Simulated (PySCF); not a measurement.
# CdSi (triplet): changing the method, part 2 of 2

PySCF 2.14.0; each run moves one setting of the base script, with the edits that it forces. The steps go on from the part before.

### 4 Geometry optimisation

Edit 2 changes step after the SCF: none → optimize.

The input, input.py:

```python
from pyscf import gto, dft
from pyscf.geomopt.geometric_solver import optimize

mol = gto.M(
    atom='Cd 0 0 0; Si 0 0 2.515',
    basis='def2-svpd',
    ecp={'Cd': 'def2-svpd'},
    charge=0,
    spin=2,
    verbose=4,
)
mf = dft.UKS(mol, xc='r2scan')
mf.kernel()
g = mf.nuc_grad_method()
g.grid_response = True
mol_eq = optimize(g.as_scanner(), maxsteps=30)
print('optimised geometry (angstrom)')
print(mol_eq.tostring('raw'))
print('orbital energies (hartree):', [e[max(0, n-3):n+3].round(4) for e, n in zip(mf.mo_energy, mol.nelec)])
```

Command:

```console
$ OMP_NUM_THREADS=1 python input.py
```

Standard output:

```text
[... 53 set-up lines left out, the same as in an earlier log ...]
init E= -443.061473620628
[... the frontier-level lines of each cycle are left out ...]

cycle= 1 E= -454.730105670994  delta_E= -11.7  |g|=  1.7  |ddm|= 4.08
cycle= 2 E= -412.73780318166  delta_E=   42  |g|=  4.7  |ddm|= 23.3
cycle= 3 E= -456.955165610664  delta_E= -44.2  |g|= 0.417  |ddm|= 22.9
cycle= 4 E= -457.032148374821  delta_E= -0.077  |g|= 0.216  |ddm|=  0.8
cycle= 5 E= -457.052915518518  delta_E= -0.0208  |g|= 0.17  |ddm|= 0.607
cycle= 6 E= -457.074202452058  delta_E= -0.0213  |g|= 0.0189  |ddm|= 0.306
cycle= 7 E= -457.074565984945  delta_E= -0.000364  |g|= 0.0073  |ddm|= 0.0542
cycle= 8 E= -457.074625104432  delta_E= -5.91e-05  |g|= 0.00401  |ddm|= 0.0263
cycle= 9 E= -457.074652312505  delta_E= -2.72e-05  |g|= 0.000878  |ddm|= 0.0127
cycle= 10 E= -457.074658286102  delta_E= -5.97e-06  |g|= 0.000512  |ddm|= 0.00795
cycle= 11 E= -457.074662227371  delta_E= -3.94e-06  |g|= 0.000174  |ddm|= 0.0105
cycle= 12 E= -457.074662407065  delta_E= -1.8e-07  |g|= 1.39e-05  |ddm|= 0.00246
cycle= 13 E= -457.074662407316  delta_E= -2.51e-10  |g|= 4.61e-06  |ddm|= 9.8e-05
Extra cycle  E= -457.074662407252  delta_E= 6.46e-11  |g|= 1.03e-05  |ddm|= 3.21e-05
converged SCF energy = -457.074662407252  <S^2> = 2.0178932  2S+1 = 3.0119052
Create scanner for <class 'pyscf.grad.uks.Gradients'>
Create scanner for <class 'pyscf.dft.uks.UKS'>
input.py

Current date and time:

#|     Arguments passed to driver run_optimizer():      |#
logIni                    <dir>
maxiter                   30
----------------------------------------------------------
Custom engine selected.
Bonds will be generated from interatomic distances less than 1.20 times sum of covalent radii
6 internal coordinates being used (instead of 6 Cartesians)
Internal coordinate system (atoms numbered from 1):
Distance 1-2
Translation-X 1-2
Translation-Y 1-2
Translation-Z 1-2
Rotation-A 1-2
Rotation-B 1-2
Rotation-C 1-2
> ===== Optimization Info: ====
> Job type: Energy minimization
> Maximum number of optimization cycles: 30
> Initial / maximum trust radius (Angstrom): 0.100 / 0.300
> Convergence Criteria:
> Will converge when all 5 criteria are reached:
>  |Delta-E| < 1.00e-06
>  RMS-Grad  < 3.00e-04
>  Max-Grad  < 4.50e-04
>  RMS-Disp  < 1.20e-03
>  Max-Disp  < 1.80e-03
> === End Optimization Info ===

Geometry optimization cycle 1
Cartesian coordinates (Angstrom)
 Atom        New coordinates             dX        dY        dZ
  Cd   0.000000   0.000000   0.000000    0.000000  0.000000  0.000000
  Si   0.000000   0.000000   2.515000    0.000000  0.000000 -0.000000

WARN: Mole.unit (angstrom) is changed to Bohr

New geometry
   1 Cd     0.000000000000   0.000000000000   0.000000000000 AA    0.000000000000   0.000000000000   0.000000000000 Bohr
   2 Si     0.000000000000   0.000000000000   2.515000000000 AA    0.000000000000   0.000000000000   4.752661203281 Bohr

******** <class 'pyscf.scf.hf.UKS_Scanner'> ********
method = UKS_Scanner
initial guess = minao
damping factor = 0
level_shift factor = 0
DIIS = <class 'pyscf.scf.diis.CDIIS'>
diis_start_cycle = 1
diis_space = 8
diis_damp = 0
SCF conv_tol = 1e-09
SCF conv_tol_grad = None
SCF max_cycles = 50
direct_scf = True
direct_scf_tol = 1e-13
number electrons alpha = 18  beta = 16
XC library pyscf.dft.libxc version 7.0.0
    S. Lehtola, C. Steigemann, M. J.T. Oliveira, and M. A.L. Marques.,  SoftwareX 7, 1–5 (2018)
XC functionals = r2scan
    J. W. Furness, A. D. Kaplan, J. Ning, J. P. Perdew, and J. Sun.,  J. Phys. Chem. Lett. 11, 8208-8215 (2020)
    J. W. Furness, A. D. Kaplan, J. Ning, J. P. Perdew, and J. Sun.,  J. Phys. Chem. Lett. 11, 9248-9248 (2020)
    J. W. Furness, A. D. Kaplan, J. Ning, J. P. Perdew, and J. Sun.,  J. Phys. Chem. Lett. 11, 8208-8215 (2020)
    J. W. Furness, A. D. Kaplan, J. Ning, J. P. Perdew, and J. Sun.,  J. Phys. Chem. Lett. 11, 9248-9248 (2020)
radial grids:
    Treutler-Ahlrichs [JCP 102, 346 (1995); DOI:10.1063/1.469408] (M4) radial grids

becke partition: Becke, JCP 88, 2547 (1988); DOI:10.1063/1.454033
pruning grids: <function nwchem_prune>
grids dens level: 3
symmetrized grids: False
atomic radii adjust function: <function treutler_atomic_radii_adjust>
small_rho_cutoff = 0
Set gradient conv threshold to 3.16228e-05
tot grids = 41576
init E= -457.074662407252
cycle= 1 E= -457.074662406712  delta_E= 5.39e-10  |g|= 2.67e-05  |ddm|= 6.45e-05
Extra cycle  E= -457.07466240278  delta_E= 3.93e-09  |g|= 7.09e-05  |ddm|= 0.000176
converged SCF energy = -457.07466240278  <S^2> = 2.0178924  2S+1 = 3.0119047

******** <class 'pyscf.grad.rhf.Gradients_Scanner'> for <class 'pyscf.scf.hf.UKS_Scanner'> ********
unit = Eh/Bohr
grid_response = True
--------------- UKS_Scanner gradients ---------------
         x                y                z
0 Cd    -0.0000000000     0.0000000000     0.0022501071
1 Si     0.0000000000    -0.0000000000    -0.0022501071
----------------------------------------------
cycle 1: E = -457.074662403  dE = -457.075  norm(grad) = 0.00318213
Step    0 : Gradient = 2.250e-03/2.250e-03 (rms/max) Energy = -457.0746624028
Hessian Eigenvalues: 5.00000e-02 5.00000e-02 5.00000e-02 ... 5.00000e-02 5.00000e-02 8.96150e-02

Geometry optimization cycle 2
Cartesian coordinates (Angstrom)
 Atom        New coordinates             dX        dY        dZ
  Cd   0.000000  -0.000000  -0.006643    0.000000 -0.000000 -0.006643
  Si  -0.000000   0.000000   2.521643   -0.000000  0.000000  0.006643
New geometry
   1 Cd     0.000000000000  -0.000000000000  -0.006643450356 AA    0.000000000000  -0.000000000000  -0.012554301694 Bohr
   2 Si    -0.000000000000   0.000000000000   2.521643450355 AA   -0.000000000000   0.000000000000   4.765215504975 Bohr

******** <class 'pyscf.scf.hf.UKS_Scanner'> ********
method = UKS_Scanner
initial guess = minao
damping factor = 0
level_shift factor = 0
DIIS = <class 'pyscf.scf.diis.CDIIS'>
diis_start_cycle = 1
diis_space = 8
diis_damp = 0
SCF conv_tol = 1e-09
SCF conv_tol_grad = None
SCF max_cycles = 50
direct_scf = True
direct_scf_tol = 1e-13
number electrons alpha = 18  beta = 16
XC library pyscf.dft.libxc version 7.0.0
    S. Lehtola, C. Steigemann, M. J.T. Oliveira, and M. A.L. Marques.,  SoftwareX 7, 1–5 (2018)
XC functionals = r2scan
    J. W. Furness, A. D. Kaplan, J. Ning, J. P. Perdew, and J. Sun.,  J. Phys. Chem. Lett. 11, 8208-8215 (2020)
    J. W. Furness, A. D. Kaplan, J. Ning, J. P. Perdew, and J. Sun.,  J. Phys. Chem. Lett. 11, 9248-9248 (2020)
    J. W. Furness, A. D. Kaplan, J. Ning, J. P. Perdew, and J. Sun.,  J. Phys. Chem. Lett. 11, 8208-8215 (2020)
    J. W. Furness, A. D. Kaplan, J. Ning, J. P. Perdew, and J. Sun.,  J. Phys. Chem. Lett. 11, 9248-9248 (2020)
radial grids:
    Treutler-Ahlrichs [JCP 102, 346 (1995); DOI:10.1063/1.469408] (M4) radial grids

becke partition: Becke, JCP 88, 2547 (1988); DOI:10.1063/1.454033
pruning grids: <function nwchem_prune>
grids dens level: 3
symmetrized grids: False
atomic radii adjust function: <function treutler_atomic_radii_adjust>
small_rho_cutoff = 0
Set gradient conv threshold to 3.16228e-05
tot grids = 41576
init E= -457.073060307487
cycle= 1 E= -457.07469851562  delta_E= -0.00164  |g|= 0.00194  |ddm|= 0.0111
cycle= 2 E= -457.074690027005  delta_E= 8.49e-06  |g|= 0.00352  |ddm|= 0.0113
cycle= 3 E= -457.074701540688  delta_E= -1.15e-05  |g|= 0.00108  |ddm|= 0.00824
cycle= 4 E= -457.074702484622  delta_E= -9.44e-07  |g|= 0.000107  |ddm|= 0.00162
cycle= 5 E= -457.074702498341  delta_E= -1.37e-08  |g|= 3.26e-05  |ddm|= 0.000305
cycle= 6 E= -457.074702501378  delta_E= -3.04e-09  |g|= 1.52e-05  |ddm|= 0.000156
cycle= 7 E= -457.074702502376  delta_E= -9.98e-10  |g|= 1.47e-05  |ddm|= 9.67e-05
Extra cycle  E= -457.07470250207  delta_E= 3.06e-10  |g|= 3.04e-05  |ddm|= 0.000106
converged SCF energy = -457.07470250207  <S^2> = 2.0180659  2S+1 = 3.0120198

******** <class 'pyscf.grad.rhf.Gradients_Scanner'> for <class 'pyscf.scf.hf.UKS_Scanner'> ********
unit = Eh/Bohr
grid_response = True
--------------- UKS_Scanner gradients ---------------
         x                y                z
0 Cd     0.0000000000     0.0000000000     0.0009447422
1 Si    -0.0000000000    -0.0000000000    -0.0009447422
----------------------------------------------
cycle 2: E = -457.074702502  dE = -4.00993e-05  norm(grad) = 0.00133607
Step    1 : Displace = 6.643e-03/6.643e-03 (rms/max) Trust = 1.000e-01 (=) Grad = 9.447e-04/9.447e-04 (rms/max) E (change) = -457.0747025021 (-4.010e-05) Quality = 1.420
Hessian Eigenvalues: 5.00000e-02 5.00000e-02 5.00000e-02 ... 5.00000e-02 5.00000e-02 5.19887e-02

Geometry optimization cycle 3
Cartesian coordinates (Angstrom)
 Atom        New coordinates             dX        dY        dZ
  Cd   0.000000  -0.000000  -0.011452   -0.000000 -0.000000 -0.004808
  Si  -0.000000   0.000000   2.526452    0.000000  0.000000  0.004808
New geometry
   1 Cd     0.000000000000  -0.000000000000  -0.011451568271 AA    0.000000000000  -0.000000000000  -0.021640327729 Bohr
   2 Si    -0.000000000000   0.000000000000   2.526451568271 AA   -0.000000000000   0.000000000000   4.774301531011 Bohr

******** <class 'pyscf.scf.hf.UKS_Scanner'> ********
method = UKS_Scanner
initial guess = minao
damping factor = 0
level_shift factor = 0
DIIS = <class 'pyscf.scf.diis.CDIIS'>
diis_start_cycle = 1
diis_space = 8
diis_damp = 0
SCF conv_tol = 1e-09
SCF conv_tol_grad = None
SCF max_cycles = 50
direct_scf = True
direct_scf_tol = 1e-13
number electrons alpha = 18  beta = 16
XC library pyscf.dft.libxc version 7.0.0
    S. Lehtola, C. Steigemann, M. J.T. Oliveira, and M. A.L. Marques.,  SoftwareX 7, 1–5 (2018)
XC functionals = r2scan
    J. W. Furness, A. D. Kaplan, J. Ning, J. P. Perdew, and J. Sun.,  J. Phys. Chem. Lett. 11, 8208-8215 (2020)
    J. W. Furness, A. D. Kaplan, J. Ning, J. P. Perdew, and J. Sun.,  J. Phys. Chem. Lett. 11, 9248-9248 (2020)
    J. W. Furness, A. D. Kaplan, J. Ning, J. P. Perdew, and J. Sun.,  J. Phys. Chem. Lett. 11, 8208-8215 (2020)
    J. W. Furness, A. D. Kaplan, J. Ning, J. P. Perdew, and J. Sun.,  J. Phys. Chem. Lett. 11, 9248-9248 (2020)
radial grids:
    Treutler-Ahlrichs [JCP 102, 346 (1995); DOI:10.1063/1.469408] (M4) radial grids

becke partition: Becke, JCP 88, 2547 (1988); DOI:10.1063/1.454033
pruning grids: <function nwchem_prune>
grids dens level: 3
symmetrized grids: False
atomic radii adjust function: <function treutler_atomic_radii_adjust>
small_rho_cutoff = 0
Set gradient conv threshold to 3.16228e-05
tot grids = 41576
init E= -457.073534414488
cycle= 1 E= -457.074709492516  delta_E= -0.00118  |g|= 0.00137  |ddm|= 0.00796
cycle= 2 E= -457.074705429701  delta_E= 4.06e-06  |g|= 0.00246  |ddm|= 0.00792
cycle= 3 E= -457.074711013919  delta_E= -5.58e-06  |g|= 0.000768  |ddm|= 0.00577
cycle= 4 E= -457.07471149225  delta_E= -4.78e-07  |g|= 7.49e-05  |ddm|= 0.00117
cycle= 5 E= -457.074711499343  delta_E= -7.09e-09  |g|= 2.44e-05  |ddm|= 0.000221
cycle= 6 E= -457.074711501226  delta_E= -1.88e-09  |g|= 1.17e-05  |ddm|= 0.000121
cycle= 7 E= -457.074711501887  delta_E= -6.62e-10  |g|= 1.13e-05  |ddm|= 7.84e-05
Extra cycle  E= -457.074711501731  delta_E= 1.57e-10  |g|= 2.31e-05  |ddm|= 8.25e-05
converged SCF energy = -457.074711501731  <S^2> = 2.0182079  2S+1 = 3.0121141

******** <class 'pyscf.grad.rhf.Gradients_Scanner'> for <class 'pyscf.scf.hf.UKS_Scanner'> ********
unit = Eh/Bohr
grid_response = True
--------------- UKS_Scanner gradients ---------------
         x                y                z
0 Cd    -0.0000000000    -0.0000000000     0.0000440886
1 Si     0.0000000000     0.0000000000    -0.0000440886
----------------------------------------------
cycle 3: E = -457.074711502  dE = -8.99966e-06  norm(grad) = 6.23507e-05
Step    2 : Displace = 4.808e-03/4.808e-03 (rms/max) Trust = 1.414e-01 (+) Grad = 4.409e-05/4.409e-05 (rms/max) E (change) = -457.0747115017 (-9.000e-06) Quality = 1.048
Hessian Eigenvalues: 4.95626e-02 5.00000e-02 5.00000e-02 ... 5.00000e-02 5.00000e-02 5.00000e-02

Geometry optimization cycle 4
Cartesian coordinates (Angstrom)
 Atom        New coordinates             dX        dY        dZ
  Cd   0.000000  -0.000000  -0.011687    0.000000  0.000000 -0.000235
  Si  -0.000000   0.000000   2.526687   -0.000000 -0.000000  0.000235
New geometry
   1 Cd     0.000000000000  -0.000000000000  -0.011686934354 AA    0.000000000000  -0.000000000000  -0.022085105164 Bohr
   2 Si    -0.000000000000   0.000000000000   2.526686934355 AA   -0.000000000000   0.000000000000   4.774746308448 Bohr

******** <class 'pyscf.scf.hf.UKS_Scanner'> ********
method = UKS_Scanner
initial guess = minao
damping factor = 0
level_shift factor = 0
DIIS = <class 'pyscf.scf.diis.CDIIS'>
diis_start_cycle = 1
diis_space = 8
diis_damp = 0
SCF conv_tol = 1e-09
SCF conv_tol_grad = None
SCF max_cycles = 50
direct_scf = True
direct_scf_tol = 1e-13
number electrons alpha = 18  beta = 16
XC library pyscf.dft.libxc version 7.0.0
    S. Lehtola, C. Steigemann, M. J.T. Oliveira, and M. A.L. Marques.,  SoftwareX 7, 1–5 (2018)
XC functionals = r2scan
    J. W. Furness, A. D. Kaplan, J. Ning, J. P. Perdew, and J. Sun.,  J. Phys. Chem. Lett. 11, 8208-8215 (2020)
    J. W. Furness, A. D. Kaplan, J. Ning, J. P. Perdew, and J. Sun.,  J. Phys. Chem. Lett. 11, 9248-9248 (2020)
    J. W. Furness, A. D. Kaplan, J. Ning, J. P. Perdew, and J. Sun.,  J. Phys. Chem. Lett. 11, 8208-8215 (2020)
    J. W. Furness, A. D. Kaplan, J. Ning, J. P. Perdew, and J. Sun.,  J. Phys. Chem. Lett. 11, 9248-9248 (2020)
radial grids:
    Treutler-Ahlrichs [JCP 102, 346 (1995); DOI:10.1063/1.469408] (M4) radial grids

becke partition: Becke, JCP 88, 2547 (1988); DOI:10.1063/1.454033
pruning grids: <function nwchem_prune>
grids dens level: 3
symmetrized grids: False
atomic radii adjust function: <function treutler_atomic_radii_adjust>
small_rho_cutoff = 0
Set gradient conv threshold to 3.16228e-05
tot grids = 41576
init E= -457.074653977625
cycle= 1 E= -457.074711511725  delta_E= -5.75e-05  |g|= 0.000112  |ddm|= 0.000482
cycle= 2 E= -457.074711448875  delta_E= 6.29e-08  |g|= 0.000271  |ddm|= 0.000781
cycle= 3 E= -457.074711524602  delta_E= -7.57e-08  |g|= 3.57e-05  |ddm|= 0.000561
cycle= 4 E= -457.074711525447  delta_E= -8.45e-10  |g|= 5.81e-06  |ddm|= 4.54e-05
Extra cycle  E= -457.074711525403  delta_E= 4.41e-11  |g|= 1.19e-05  |ddm|= 3.75e-05
converged SCF energy = -457.074711525403  <S^2> = 2.0182269  2S+1 = 3.0121267

******** <class 'pyscf.grad.rhf.Gradients_Scanner'> for <class 'pyscf.scf.hf.UKS_Scanner'> ********
unit = Eh/Bohr
grid_response = True
--------------- UKS_Scanner gradients ---------------
         x                y                z
0 Cd    -0.0000000000     0.0000000000     0.0000017971
1 Si     0.0000000000    -0.0000000000    -0.0000017971
----------------------------------------------
cycle 4: E = -457.074711525  dE = -2.3672e-08  norm(grad) = 2.54141e-06
Step    3 : Displace = 2.354e-04/2.354e-04 (rms/max) Trust = 2.000e-01 (+) Grad = 1.797e-06/1.797e-06 (rms/max) E (change) = -457.0747115254 (-2.367e-08) Quality = 1.207
Hessian Eigenvalues: 4.95626e-02 5.00000e-02 5.00000e-02 ... 5.00000e-02 5.00000e-02 5.00000e-02
Converged! =D

    #| If this code has benefited your research, please support us by citing: |#
    #| Wang, L.-P.; Song, C.C. (2016) "Geometry optimization made simple with |#
    #| translation and rotation coordinates", J. Chem, Phys. 144, 214108.     |#
    #|                                     |#
optimised geometry (angstrom)
Cd          0.00000000       -0.00000000       -0.01168693
Si         -0.00000000        0.00000000        2.52668693
orbital energies (hartree): [array([-0.2465, -0.1706, -0.1706, -0.126 , -0.0325, -0.0325]), array([-0.4817, -0.3586, -0.2319, -0.1168, -0.0899, -0.0899])]
```

Run time: 17 s. Hardware: 1 thread of Intel Xeon 6975P-C, shared host; peak memory 0.36 GiB.

Result: at the starting geometry E(SCF) = -457.074662 Eh (no change), 13 cycles, ⟨S²⟩ = 2.018, optimised bond 2.538 Å in 4 steps; the optimisation lowers the energy by 0.001 eV.

The steps of the relaxation:

| step | energy from step 1 (hartree) |
| --- | --- |
| 1 | 0.000000 |
| 2 | -0.000040 |
| 3 | -0.000049 |
| 4 | -0.000049 |

The bond:

| bond | before (Å) | after (Å) | change (Å) |
| --- | --- | --- | --- |
| Cd1–Si2 | 2.515 | 2.538 | +0.023 |

### 5 Hcth407

Edit 3 changes functional: r2scan → hcth407.

The input, input.py:

```python
from pyscf import gto, dft

mol = gto.M(
    atom='Cd 0 0 0; Si 0 0 2.515',
    basis='def2-svpd',
    ecp={'Cd': 'def2-svpd'},
    charge=0,
    spin=2,
    verbose=4,
)
mf = dft.UKS(mol, xc='hcth407')
mf.kernel()
mf.dip_moment()
print('orbital energies (hartree):', [e[max(0, n-3):n+3].round(4) for e, n in zip(mf.mo_energy, mol.nelec)])
```

Command:

```console
$ OMP_NUM_THREADS=1 python input.py
```

Standard output:

```text
[... 37 set-up lines left out, the same as in an earlier log ...]
XC functionals = hcth407
    A. D. Boese and N. C. Handy.,  J. Chem. Phys. 114, 5497 (2001)
[... 11 set-up lines left out, the same as in an earlier log ...]
init E= -443.609937915761
[... the frontier-level lines of each cycle are left out ...]

cycle= 1 E= -455.084849031236  delta_E= -11.5  |g|= 1.74  |ddm|= 4.46
cycle= 2 E= -411.938982749419  delta_E= 43.1  |g|= 4.73  |ddm|= 12.1
cycle= 3 E= -457.489744022829  delta_E= -45.6  |g|= 0.379  |ddm|= 11.1
cycle= 4 E= -457.539822858259  delta_E= -0.0501  |g|= 0.226  |ddm|= 0.956
cycle= 5 E= -457.566282983991  delta_E= -0.0265  |g|= 0.169  |ddm|= 0.688
cycle= 6 E= -457.5900302697  delta_E= -0.0237  |g|= 0.0295  |ddm|= 0.348
cycle= 7 E= -457.590867963972  delta_E= -0.000838  |g|= 0.00642  |ddm|= 0.0998
cycle= 8 E= -457.590924296828  delta_E= -5.63e-05  |g|= 0.00366  |ddm|= 0.0279
cycle= 9 E= -457.590950866177  delta_E= -2.66e-05  |g|= 0.00153  |ddm|= 0.0157
cycle= 10 E= -457.59095867863  delta_E= -7.81e-06  |g|= 0.000771  |ddm|= 0.0128
cycle= 11 E= -457.590960108339  delta_E= -1.43e-06  |g|= 0.000198  |ddm|= 0.00513
cycle= 12 E= -457.590960167639  delta_E= -5.93e-08  |g|= 9.4e-05  |ddm|= 0.00158
cycle= 13 E= -457.590960175644  delta_E= -8.01e-09  |g|= 8.86e-06  |ddm|= 0.000385
cycle= 14 E= -457.590960175736  delta_E= -9.15e-11  |g|= 3.02e-06  |ddm|= 3.88e-05
Extra cycle  E= -457.590960175686  delta_E= 4.91e-11  |g|= 7.56e-06  |ddm|= 2.46e-05
converged SCF energy = -457.590960175686  <S^2> = 2.0368462  2S+1 = 3.0244644
Dipole moment(X, Y, Z, Debye): -0.00000, -0.00000, -2.58266
orbital energies (hartree): [array([-0.246 , -0.166 , -0.166 , -0.1365, -0.0434, -0.0434]), array([-0.4851, -0.3453, -0.2266, -0.1179, -0.117 , -0.117 ])]
```

Wall time 2.8 s (1 thread of Intel Xeon 6975P-C, shared host).

This run: E(SCF) = -457.590960 Eh, 14 cycles, ⟨S²⟩ = 2.037, μ = 2.58 D.

### 6 Tpss

Edit 4 changes functional: r2scan → tpss.

The input, input.py:

```python
from pyscf import gto, dft

mol = gto.M(
    atom='Cd 0 0 0; Si 0 0 2.515',
    basis='def2-svpd',
    ecp={'Cd': 'def2-svpd'},
    charge=0,
    spin=2,
    verbose=4,
)
mf = dft.UKS(mol, xc='tpss')
mf.kernel()
mf.dip_moment()
print('orbital energies (hartree):', [e[max(0, n-3):n+3].round(4) for e, n in zip(mf.mo_energy, mol.nelec)])
```

Command:

```console
$ OMP_NUM_THREADS=1 python input.py
```

Standard output:

```text
[... 37 set-up lines left out, the same as in an earlier log ...]
XC functionals = tpss
    J. Tao, J. P. Perdew, V. N. Staroverov, and G. E. Scuseria.,  Phys. Rev. Lett. 91, 146401 (2003)
    J. P. Perdew, J. Tao, V. N. Staroverov, and G. E. Scuseria.,  J. Chem. Phys. 120, 6898 (2004)
    J. Tao, J. P. Perdew, V. N. Staroverov, and G. E. Scuseria.,  Phys. Rev. Lett. 91, 146401 (2003)
    J. P. Perdew, J. Tao, V. N. Staroverov, and G. E. Scuseria.,  J. Chem. Phys. 120, 6898 (2004)
[... 11 set-up lines left out, the same as in an earlier log ...]
init E= -443.077189860251
[... the frontier-level lines of each cycle are left out ...]

cycle= 1 E= -454.567226423035  delta_E= -11.5  |g|= 1.72  |ddm|= 4.24
cycle= 2 E= -412.063341125581  delta_E= 42.5  |g|= 4.71  |ddm|= 14.4
cycle= 3 E= -456.858453622214  delta_E= -44.8  |g|= 0.426  |ddm|= 13.7
cycle= 4 E= -456.985873142398  delta_E= -0.127  |g|= 0.0998  |ddm|= 0.887
cycle= 5 E= -456.985075973924  delta_E= 0.000797  |g|= 0.119  |ddm|= 0.32
cycle= 6 E= -456.993004103085  delta_E= -0.00793  |g|= 0.0295  |ddm|= 0.195
cycle= 7 E= -456.993812307156  delta_E= -0.000808  |g|= 0.00837  |ddm|= 0.076
cycle= 8 E= -456.9939100886  delta_E= -9.78e-05  |g|= 0.00254  |ddm|= 0.026
cycle= 9 E= -456.993921485078  delta_E= -1.14e-05  |g|= 0.000612  |ddm|= 0.00829
cycle= 10 E= -456.993923482156  delta_E= -2e-06  |g|= 0.000253  |ddm|= 0.00534
cycle= 11 E= -456.993923756224  delta_E= -2.74e-07  |g|= 4.11e-05  |ddm|= 0.00258
cycle= 12 E= -456.993923757806  delta_E= -1.58e-09  |g|= 5.53e-06  |ddm|= 0.000114
cycle= 13 E= -456.993923757859  delta_E= -5.31e-11  |g|= 2.65e-06  |ddm|= 2.33e-05
Extra cycle  E= -456.993923757861  delta_E= -1.59e-12  |g|= 2.86e-06  |ddm|= 7.31e-06
converged SCF energy = -456.993923757861  <S^2> = 2.0122031  2S+1 = 3.0081244
Dipole moment(X, Y, Z, Debye):  0.00000, -0.00000, -2.59302
orbital energies (hartree): [array([-0.2403, -0.1623, -0.1623, -0.1256, -0.0361, -0.0361]), array([-0.4666, -0.3522, -0.2253, -0.1151, -0.0996, -0.0996])]
```

It took 4.1 s on 1 thread of Intel Xeon 6975P-C, shared host.

Result: E(SCF) = -456.993924 Eh, 13 cycles, ⟨S²⟩ = 2.012, μ = 2.59 D.

### 7 Side by side

This closing draws on all 2 parts.

| run | E(SCF) (hartree) | from base (eV) | cycles | gap, α spin (eV) | SCF dipole (D) | after the SCF |
| --- | --- | --- | --- | --- | --- | --- |
| base | -457.074662 | 0 | 13 | 1.21 | 2.50 | n/a |
| MP2 (UHF) | -455.598688 | not comparable | 18 | 7.29 | 3.22 | MP2 correlation -12.197 eV |
| geometry optimisation | -457.074662 | 0.0000 | 13 | 1.21 | n/a | bond 2.538 Å, -0.001 eV |
| hcth407 | -457.590960 | not comparable | 14 | 0.80 | 2.58 | n/a |
| tpss | -456.993924 | not comparable | 13 | 1.00 | 2.59 | n/a |

SCF columns refer to the geometry typed in the script.

Wall time on 1 thread of Intel Xeon 6975P-C, shared host, start-up included: base 4.5 s; MP2 (UHF) 1 s; geometry optimisation 17 s; hcth407 2.8 s; tpss 4.1 s.

**Reading.** A lower total energy from another functional means nothing by itself. The dearest run is “geometry optimisation”, at 17 s against 4.5 s.
